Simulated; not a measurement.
# NiO2: a relaxation, part 4 of 4

The task: find the equilibrium cell of NiO2.

DFT PBEsol, scalar-relativistic, plane waves, PAW. Earlier steps stand in the parts before.

## Step 5: A further run, with the input changed

Input file input.yaml:

```yaml
crystal:
  lattice:
    - [2.7833395248, 0.0, 0.0]
    - [-1.3916697624, 2.4104427359, 0.0]
    - [0.0, 0.0, 10.8430490062]
  atoms:
    - { symbol: Ni, position: [0.0, 0.0, 0.0] }
    - { symbol: Ni, position: [0.0, 0.0, 0.5] }
    - { symbol: O, position: [0.6666666667, 0.3333333333, 0.0860929541] }
    - { symbol: O, position: [0.6666666667, 0.3333333333, 0.4139070459] }
    - { symbol: O, position: [0.3333333333, 0.6666666667, 0.9139070459] }
    - { symbol: O, position: [0.3333333333, 0.6666666667, 0.5860929541] }
basis:
  ecutwfc: 420
kpoints:
  mp_grid: { grid: [1, 1, 1] }
hamiltonian:
  xc: pbesol
scf:
  occupations: { method: gaussian, width: 0.02 }
  max_iter: 50
output:
  forces: true
  eigenvalues: true
  stress: true
```

The run is started by

```
$ dft run input.yaml --threads 1 --pin off --max-ram 2560MiB --backend cpu --events-out ev --progress --plain --runs-dir out
```

Standard output, shortened:

```text
Warning: RAYON_NUM_THREADS=1 ignored (pool sized by the plan → 1); use --threads N
[...]
Pseudopotentials: kind: paw
Pseudopotential: Ni, paw, valence charge 18, recommended cutoff 420 eV (normal), Ni.paw
Pseudopotential: O, paw, valence charge 6, recommended cutoff 420 eV (normal), O.paw
Functional definition: PBEsol
[...]
Crystal: 6 atoms, lattice volume = 72.747 Å³
[...]
  atom   2  Ni     0.00000000     0.00000000     0.00000000
  atom   3  O      0.00000000     0.00000000    -0.88273763
  atom   4  O     -0.00000000     0.00000000     0.88273763
  atom   5  O     -0.00000000    -0.00000000     0.88273763
  atom   6  O     -0.00000000    -0.00000000    -0.88273763
[...]
--- Stress (GPa, compression-positive) ---
        6.183917       0.000000       0.000000
       -0.000000       6.183917       0.000000
        0.000000       0.000000      -6.617663
  P = ⅓ Tr σ = 1.9167 GPa (19.167 kbar)
--- Band table (eV) ---
[...]
```

It took 2 s on 1 thread of Intel Xeon at 2.50GHz (Skylake/Cascade Lake), shared host; peak memory 0.3 GiB.

## Step 6: Checking the result

The program finished normally. That alone doesn't make the input a sound one.

Look at the input: kpoints.mp_grid.grid is [1, 1, 1]. Band dispersion is ignored when only one k-point is used.

To undo it: set kpoints.mp_grid.grid to [12, 12, 4].

| run | ending | energy change | pressure (GPa) | gap (eV) | force (eV/Å) | cycles | time |
| --- | --- | --- | --- | --- | --- | --- | --- |
| step 4 | converged | 0 | 0.0 | 1.16 | 0.00 | - | 2.3 min |
| altered | converged | +1.42 eV/atom | 1.9 | 2.24 | 0.88 | 9 | 2 s |

Changing the k-point mesh moves the energy by +1.42 eV/atom, and the pressure goes from 0.0 to 1.9 GPa, the gap on the mesh goes from 1.16 to 2.24 eV and the largest force goes from 0.00 to 0.88 eV/Å. The energy is not variational in the mesh, so the sign tells nothing. A gap read on a mesh depends on which points the mesh holds, and a coarse mesh shifts the density too.

## Step 7: Summary of results

What follows sums up all 4 parts. Changes of volume or cell count from the first structure of part 1.

| quantity | value |
| --- | --- |
| relaxed cell | a = 2.783 Å, b = 2.783 Å, c = 10.843 Å, α = 90.00°, β = 90.00°, γ = 120.00° |
| space group (0.01 Å) | P6_3/mmc (No. 194) |
| volume | 12.12 Å³/atom |
| formation energy (elements from runs with the same settings, not shown) | -0.77 eV/atom |
| gap on the mesh | 1.16 eV |
| step 5, run with mp_grid.grid [1, 1, 1] (against step 4) | converged, 9 SCF cycles; not a sound result |

What this shows: Relaxation lowered the volume by 6.2 %. The shape changed too: the edges of the input's cell moved by -4.4, -4.4, +2.7 %. Layers here are held mostly by dispersion, which this level lacks, so their spacing and the stiffness across them are unreliable there.
